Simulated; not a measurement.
# AgB2: single points about a listed cell, part 2 of 2

How do energy, forces, pressure and gap of AgB2 change under swapped elements, distortions that keep the symmetry? Each case is one self-consistent run.

DFT PBEsol, scalar-relativistic, plane waves, PAW. Earlier steps stand in the parts before.

## (7) Changed: hubbard.sites [{species: Ag, l: d, u_eff: 1.0}], hubbard.double_counting fll

Input file input.yaml:

```yaml
crystal:
  lattice:
    - [2.9418916087, 0.0, 0.0]
    - [-1.4709458044, 2.5477528684, 0.0]
    - [0.0, 0.0, 3.2258412]
  atoms:
    - { symbol: Ag, position: [0.0, 0.0, 0.0] }
    - { symbol: B, position: [0.3333333333, 0.6666666667, 0.5] }
    - { symbol: B, position: [0.6666666667, 0.3333333333, 0.5] }
basis:
  ecutwfc: 420
kpoints:
  mp_grid: { grid: [18, 18, 14] }
hamiltonian:
  xc: pbesol
  hubbard: { sites: [{ species: Ag, l: d, u_eff: 1.0 }], double_counting: fll }
scf:
  occupations: { method: gaussian, width: 0.1 }
output:
  forces: true
  eigenvalues: true
  stress: true
```

Command:

```
$ dft run input.yaml --threads 1 --pin off --max-ram 1331MiB --backend cpu --events-out ev --progress --plain --runs-dir out
```

Log:

```text
Warning: RAYON_NUM_THREADS=1 ignored (pool sized by the plan → 1); use --threads N
Ag: projections on atomic orbitals take those of the free atom [Ar 3d10] 4s2 4p6 4d10 5s1, of charge +0.00 (hamiltonian.pseudopotentials.projection_atoms); the dataset's partial waves leave at most 1.2e-5 of an orbital's norm unspanned inside its sphere
B: projections on atomic orbitals take those of the free atom [He] 2s2 2p1, of charge +0.00 (hamiltonian.pseudopotentials.projection_atoms); the dataset's partial waves leave at most 3.0e-9 of an orbital's norm unspanned inside its sphere
Engine: dft, x86_64-unknown-linux-gnu
Pseudopotentials: kind: paw
Pseudopotential: Ag, paw, valence charge 19, recommended cutoff 420 eV (normal), Ag.paw
Pseudopotential: B, paw, valence charge 3, recommended cutoff 420 eV (normal), B.paw
Functional definition: PBEsol
  exchange = pbesol_x
  correlation = pbesol_c
Crystal: 3 atoms, lattice volume = 24.178 Å³
Basis set: ecut = 420 eV, 455 PW (Γ), exchange–correlation on 40×40×48 points (8 copies of the dense FFT grid, shifted against one another)
Bands: 17, of which v1, the nominal top of the filled ones, is band 13 counted from 1 (12 counted from 0)
Symmetry: 24 space group operations
Space group: P6/mmm (ITA 191), of the structure as read, at distance tolerance 2.9e-5 Å
k-points: 296 of 4536
Non-local potential: Ag, projectors of the file, l = 0: 3, l = 1: 2, l = 2: 2, l = 3: 1
Non-local potential: B, projectors of the file, l = 0: 2, l = 1: 2, l = 2: 1
PAW form: soft (Blöchl's): semilocal exchange-correlation on the pseudo side does not see the compensation charge
PAW frozen core: Ag, regenerated for the run's functional, and the local potential with it (the file was generated under x = pbe(κ = 0.804, μ = 0.2195149727645171), c = pbe(β = 0.06672455060314922))
PAW frozen core: B, regenerated for the run's functional, and the local potential with it (the file was generated under x = pbe(κ = 0.804, μ = 0.2195149727645171), c = pbe(β = 0.06672455060314922))
PAW one-centre angular grid: Ag, 590 points (default); XC on 64 Gauss nodes
PAW one-centre angular grid: B, 110 points (default); XC on 64 Gauss nodes
Initial density: superposition of atomic densities (chi_scale 0.1, normalization cell, long waves kept (reshape's long-wave potential 0.00 eV rms))
Initial wavefunctions: pseudopotential atomic-orbital guess
Functional: x = pbesol(κ = 0.804, μ = 0.12345679012345678), c = pbesol(β = 0.046)
SCF iter   1: F=—  HF=-7828.700856 eV  |F-HF|=—  |Δ(HF+E_count)|=         —  Δρ=1.99e-1  dr2=1.53e1  ethr=3.10e-3  ⟨swp⟩=4.0  Hψ=20994  notcnv=0
preconditioner: auto → none  [metal: Δε(μ)=0.014 eV  Ē_g=12.033 eV  σ=0.100 eV  W_gap=0.08  n_scr=8 (ndim 8)  ℏωp=31.1 eV  f_vac=0.000  D(μ)=1.11/eV (n_scr^D=8)  sad-step TF]
SCF iter   2: F=—  HF=-7825.292645 eV  |F-HF|=—  |Δ(HF+E_count)|=    3.41e0  Δρ=7.80e-2  dr2=2.29e0  ethr=3.10e-3  ⟨swp⟩=3.0  Hψ=13011  notcnv=0  defer=98
SCF iter   3: F=—  HF=-7824.447416 eV  |F-HF|=—  |Δ(HF+E_count)|=   8.45e-1  Δρ=1.15e-2  dr2=1.92e-2  ethr=3.10e-3  ⟨swp⟩=3.4  Hψ=11754  notcnv=0  defer=104
SCF iter   4: F=—  HF=-7824.457302 eV  |F-HF|=—  |Δ(HF+E_count)|=   9.89e-3  Δρ=6.62e-3  dr2=6.68e-3  ethr=7.68e-5  ⟨swp⟩=2.5  Hψ=10171  notcnv=0  defer=86
SCF iter   5: F=—  HF=-7824.459419 eV  |F-HF|=—  |Δ(HF+E_count)|=   2.12e-3  Δρ=1.18e-3  dr2=2.57e-4  ethr=2.67e-5  ⟨swp⟩=2.0  Hψ=8398  notcnv=0  defer=86
SCF iter   6: F=—  HF=-7824.459389 eV  |F-HF|=—  |Δ(HF+E_count)|=   3.02e-5  Δρ=2.93e-4  dr2=1.97e-5  ethr=1.03e-6  ⟨swp⟩=2.2  Hψ=7589  notcnv=0  defer=86
SCF iter   7: F=—  HF=-7824.459393 eV  |F-HF|=—  |Δ(HF+E_count)|=   4.38e-6  Δρ=7.43e-5  dr2=1.08e-6  ethr=7.90e-8  ⟨swp⟩=2.4  Hψ=7138  notcnv=0  defer=86
SCF iter   8: F=-7824.459393 eV  HF=-7824.459393 eV  |F-HF|=5.60e-9  |Δ(HF+E_count)|=   2.79e-7  Δρ=5.88e-6  dr2=7.64e-9  ethr=4.00e-10  ⟨swp⟩=6.3  Hψ=22498  notcnv=0
SCF 1 converged in 8 iterations: F = -7824.459393 eV  dr2 = 7.64e-9
SCF converged after 8 iterations
Free energy (F): -7824.459393 eV
Harris-Foulkes:  -7824.459393 eV  (|F-HF|=5.60e-9)
Internal energy: -7824.451069 eV  (E = F + TS)
E sigma→0 (E₀):  -7824.455231 eV
Entropy (-TS):   -0.008324 eV (-2.775 meV/atom)
Fermi energy:    19.413447 eV
--- Per-component energies (eV) ---
  E_band       = -146.323529
  E_kinetic    = 637.545802
  E_local      = -2283.264165  (includes V_loc(G=0)·N_el)
  E_nonlocal   = 108.018475
  E_hartree    = 1064.581125
  E_xc         = -252.746461
  E_vxc        = -317.300168  (∫ρ·V_xc dr)
  E_hubbard    = 0.210776  (on-site DFT+U / exact-exchange correction)
  E_vhub       = -4.355761  (the Hubbard potential's part of the band-sum identity)
  E_paw        = -3985.795633  (= ΣΔE_a)
  E_vpaw       = -416.135526  (= ΣTr[D̂ρ^β])
  E_aug_tail   = 0.000317  (compensation charges beyond the density's cutoff)
  E_ewald      = -3113.353466
  E_core_change = 0.352161  (= ΣΔE_core)
  E_smearing   = -0.008324  (= −TS)
  E_closure    = -0.000000  (closes the sum)
  Σ components = -7824.459393   (vs F -7824.459393, Δ=0.00e0)
--- Forces (eV/Å), atoms counted from 1 ---
  atom   1  Ag     0.00000000    -0.00000000     0.00000000
  atom   2  B      0.00000000    -0.00000000     0.00000000
  atom   3  B     -0.00000000     0.00000000    -0.00000000
  max |Σ_I F_I| component: 1.85e-17 eV/Å
--- Stress (GPa, compression-positive) ---
       55.627979      -0.000000      -0.000000
       -0.000000      55.627979       0.000000
       -0.000000       0.000000      85.363348
  P = ⅓ Tr σ = 65.5398 GPa (655.398 kbar)
--- Band table (eV; the first three rows and the last of 296) ---
  k-point 0: bands = ["-73.5642", "-37.0841", "-37.0841", "-37.0569", "4.6085", "11.5446", "12.2690", "12.2690", "13.9131", "13.9131", "15.8098", "20.5437", "20.5437", "25.2082", "25.2459", "25.2459", "27.1014"]
  k-point 1: bands = ["-73.5641", "-37.0840", "-37.0840", "-37.0583", "4.6782", "11.5067", "12.2932", "12.2932", "13.8715", "13.8715", "15.6308", "20.4772", "20.4772", "25.3887", "25.3887", "25.5422", "27.0489"]
  k-point 2: bands = ["-73.5639", "-37.0837", "-37.0837", "-37.0622", "4.8842", "11.3722", "12.3624", "12.3624", "13.7583", "13.7583", "15.1963", "20.2912", "20.2912", "25.7991", "25.7991", "26.4558", "26.9126"]
  k-point 295: bands = ["-73.5523", "-37.1599", "-37.1599", "-37.0671", "9.0790", "9.0790", "12.1256", "12.1256", "12.8613", "14.3066", "18.0391", "18.0391", "19.1371", "19.1371", "22.6983", "31.6422", "31.6422"]
Occupation matrices written to <dir>
```

Run time: 10 s. Hardware: 1 thread of an x86-64 CPU, shared host; peak memory 0.56 GiB.

```tsv
run	ending	energy change	pressure (GPa)	gap (eV)	force (eV/Å)	cycles	time
step 6	converged	0	64.4	0.00	0.00	6	5.2 s
variant	converged	+71.9 meV/atom (U changed: no physical gain or loss)	65.5	0.00	0.00	8	10 s
```

Changing the Hubbard U moves the energy by +71.9 meV/atom, and the pressure goes from 64.4 to 65.5 GPa. The U term adds an energy of its own, so the shift says nothing about which run is better. Cost: 8 SCF cycles against 6, 10 s against 5.2 s.

## (8) A change within the space group

What differs from the listed cell: strain xx, yy, zz, yz, xz, xy = +3.5, +3.5, -5.5, +0.0, +0.0, +0.0 %.

Input file input.yaml:

```yaml
crystal:
  lattice:
    - [3.1042216975, 0.0, 0.0]
    - [-1.5521108488, 2.688334849, 0.0]
    - [0.0, 0.0, 3.0609576]
  atoms:
    - { symbol: Ag, position: [0.0, 0.0, 0.0] }
    - { symbol: B, position: [0.3333333333, 0.6666666667, 0.5] }
    - { symbol: B, position: [0.6666666667, 0.3333333333, 0.5] }
basis:
  ecutwfc: 420
kpoints:
  mp_grid: { grid: [18, 18, 14] }
hamiltonian:
  xc: pbesol
scf:
  occupations: { method: gaussian, width: 0.1 }
output:
  forces: true
  stress: true
  eigenvalues: true
```

Command:

```
$ dft run input.yaml --threads 1 --pin off --max-ram 1331MiB --backend cpu --events-out ev --progress --plain --runs-dir out
```

Log:

```text
Warning: RAYON_NUM_THREADS=1 ignored (pool sized by the plan → 1); use --threads N
[... 7 set-up lines as earlier in the session ...]
Crystal: 3 atoms, lattice volume = 25.544 Å³
Basis set: ecut = 420 eV, 515 PW (Γ), exchange–correlation on 48×48×48 points (8 copies of the dense FFT grid, shifted against one another)
Bands: 17, of which v1, the nominal top of the filled ones, is band 13 counted from 1 (12 counted from 0)
[... 2 set-up lines as earlier in the session ...]
k-points: 296 of 4536
[... 10 set-up lines as earlier in the session ...]
SCF iter   1: F=—  HF=-7824.728146 eV  |F-HF|=—  |Δ(HF+E_count)|=         —  Δρ=8.68e-3  dr2=1.66e-2  ethr=1.77e-3  ⟨swp⟩=4.1  Hψ=21111  notcnv=0
preconditioner: auto → none  [metal: Δε(μ)=0.023 eV  Ē_g=12.414 eV  σ=0.100 eV  W_gap=0.13  n_scr=8 (ndim 8)  ℏωp=30.3 eV  f_vac=0.000  D(μ)=0.96/eV (n_scr^D=8)  sad-step TF]
SCF iter   2: F=—  HF=-7824.724853 eV  |F-HF|=—  |Δ(HF+E_count)|=   3.29e-3  Δρ=3.88e-3  dr2=3.64e-3  ethr=6.63e-5  ⟨swp⟩=1.0  Hψ=7410  notcnv=0
SCF iter   3: F=—  HF=-7824.723886 eV  |F-HF|=—  |Δ(HF+E_count)|=   9.67e-4  Δρ=4.28e-4  dr2=3.00e-5  ethr=1.45e-5  ⟨swp⟩=2.4  Hψ=7283  notcnv=0  defer=4
SCF iter   4: F=—  HF=-7824.723870 eV  |F-HF|=—  |Δ(HF+E_count)|=   1.55e-5  Δρ=3.91e-5  dr2=3.06e-7  ethr=1.20e-7  ⟨swp⟩=2.4  Hψ=8634  notcnv=0  defer=5
iter 5 did not close the SCF: its close was put off for the readings that it lacked (scf_convergence_deferred on its scf_iter line)
SCF iter   5: F=-7824.723871 eV  HF=-7824.723871 eV  |F-HF|=3.84e-9  |Δ(HF+E_count)|=   2.11e-8  Δρ=5.63e-6  dr2=7.30e-9  ethr=1.22e-9  ⟨swp⟩=2.6  Hψ=8874  notcnv=0  defer=5
SCF iter   6: F=-7824.723871 eV  HF=-7824.723871 eV  |F-HF|=3.64e-11  |Δ(HF+E_count)|=   1.14e-9  Δρ=5.47e-7  dr2=5.38e-11  ethr=2.92e-11  ⟨swp⟩=3.0  Hψ=16447  notcnv=0
SCF 1 converged in 6 iterations: F = -7824.723871 eV  dr2 = 5.38e-11
SCF converged after 6 iterations
Free energy (F): -7824.723871 eV
Harris-Foulkes:  -7824.723871 eV  (|F-HF|=3.64e-11)
Internal energy: -7824.719070 eV  (E = F + TS)
E sigma→0 (E₀):  -7824.721470 eV
Entropy (-TS):   -0.004801 eV (-1.600 meV/atom)
Fermi energy:    18.456218 eV
--- Per-component energies (eV) ---
  E_band       = -167.846762
  E_kinetic    = 631.333841
  E_local      = -2358.234035  (includes V_loc(G=0)·N_el)
  E_nonlocal   = 106.637912
  E_hartree    = 1091.225750
  E_xc         = -250.950182
  E_vxc        = -314.991629  (∫ρ·V_xc dr)
  E_paw        = -3984.966390  (= ΣΔE_a)
  E_vpaw       = -415.044738  (= ΣTr[D̂ρ^β])
  E_aug_tail   = 0.000300  (compensation charges beyond the density's cutoff)
  E_ewald      = -3060.118427
  E_core_change = 0.352161  (= ΣΔE_core)
  E_smearing   = -0.004801  (= −TS)
  E_closure    = -0.000000  (closes the sum)
  Σ components = -7824.723871   (vs F -7824.723871, Δ=0.00e0)
--- Forces (eV/Å), atoms counted from 1 ---
  atom   1  Ag     0.00000000    -0.00000000     0.00000000
  atom   2  B      0.00000000    -0.00000000     0.00000000
  atom   3  B     -0.00000000     0.00000000     0.00000000
  max |Σ_I F_I| component: 1.85e-17 eV/Å
--- Stress (GPa, compression-positive) ---
       27.176719       0.000000       0.000000
       -0.000000      27.176719       0.000000
        0.000000       0.000000      70.173910
  P = ⅓ Tr σ = 41.5091 GPa (415.091 kbar)
--- Band table (eV; the first three rows and the last of 296) ---
  k-point 0: bands = ["-74.6966", "-38.2292", "-38.2292", "-38.1645", "3.9701", "11.1753", "11.4303", "11.4303", "13.2088", "13.2088", "16.2108", "19.4574", "19.4574", "22.9048", "22.9048", "23.9055", "25.4330"]
  k-point 1: bands = ["-74.6965", "-38.2290", "-38.2290", "-38.1670", "4.0475", "11.1534", "11.4649", "11.4649", "13.1446", "13.1446", "15.9752", "19.3791", "19.3791", "23.0789", "23.0789", "23.9002", "25.8383"]
  k-point 2: bands = ["-74.6961", "-38.2284", "-38.2284", "-38.1739", "4.2764", "11.0589", "11.5646", "11.5646", "12.9725", "12.9725", "15.4174", "19.1582", "19.1582", "23.5751", "23.5751", "23.8858", "26.9232"]
  k-point 295: bands = ["-74.6894", "-38.2660", "-38.2660", "-38.2048", "8.3694", "8.3694", "11.5100", "11.5100", "12.2769", "13.8354", "17.2373", "17.2373", "17.6712", "17.6712", "21.2972", "29.0100", "29.0100"]
```

Run time: 5.7 s. Hardware: 1 thread of an x86-64 CPU, shared host; peak memory 0.52 GiB.

## (9) Results

The summary covers parts 1 to 2.

```
step                                         case  energy (meV/atom)  pressure (GPa)  largest force (eV/Å)  gap on the mesh (eV)
   3  one element swapped, cell strained: Ag → Rh                n/a            21.2                  0.00                  0.00
   6         a distortion that keeps the symmetry               +0.0            64.4                  0.00                  0.00
   8              a change within the space group              -16.8            41.5                  0.00                  0.00
```

Energies are counted from step 6, with the smearing taken to zero. Other atoms or functionals have another zero of energy (n/a). A gap of 0.00 means none on the mesh at this level.

The distorted cells of the listed formula and level show no gap on the mesh.
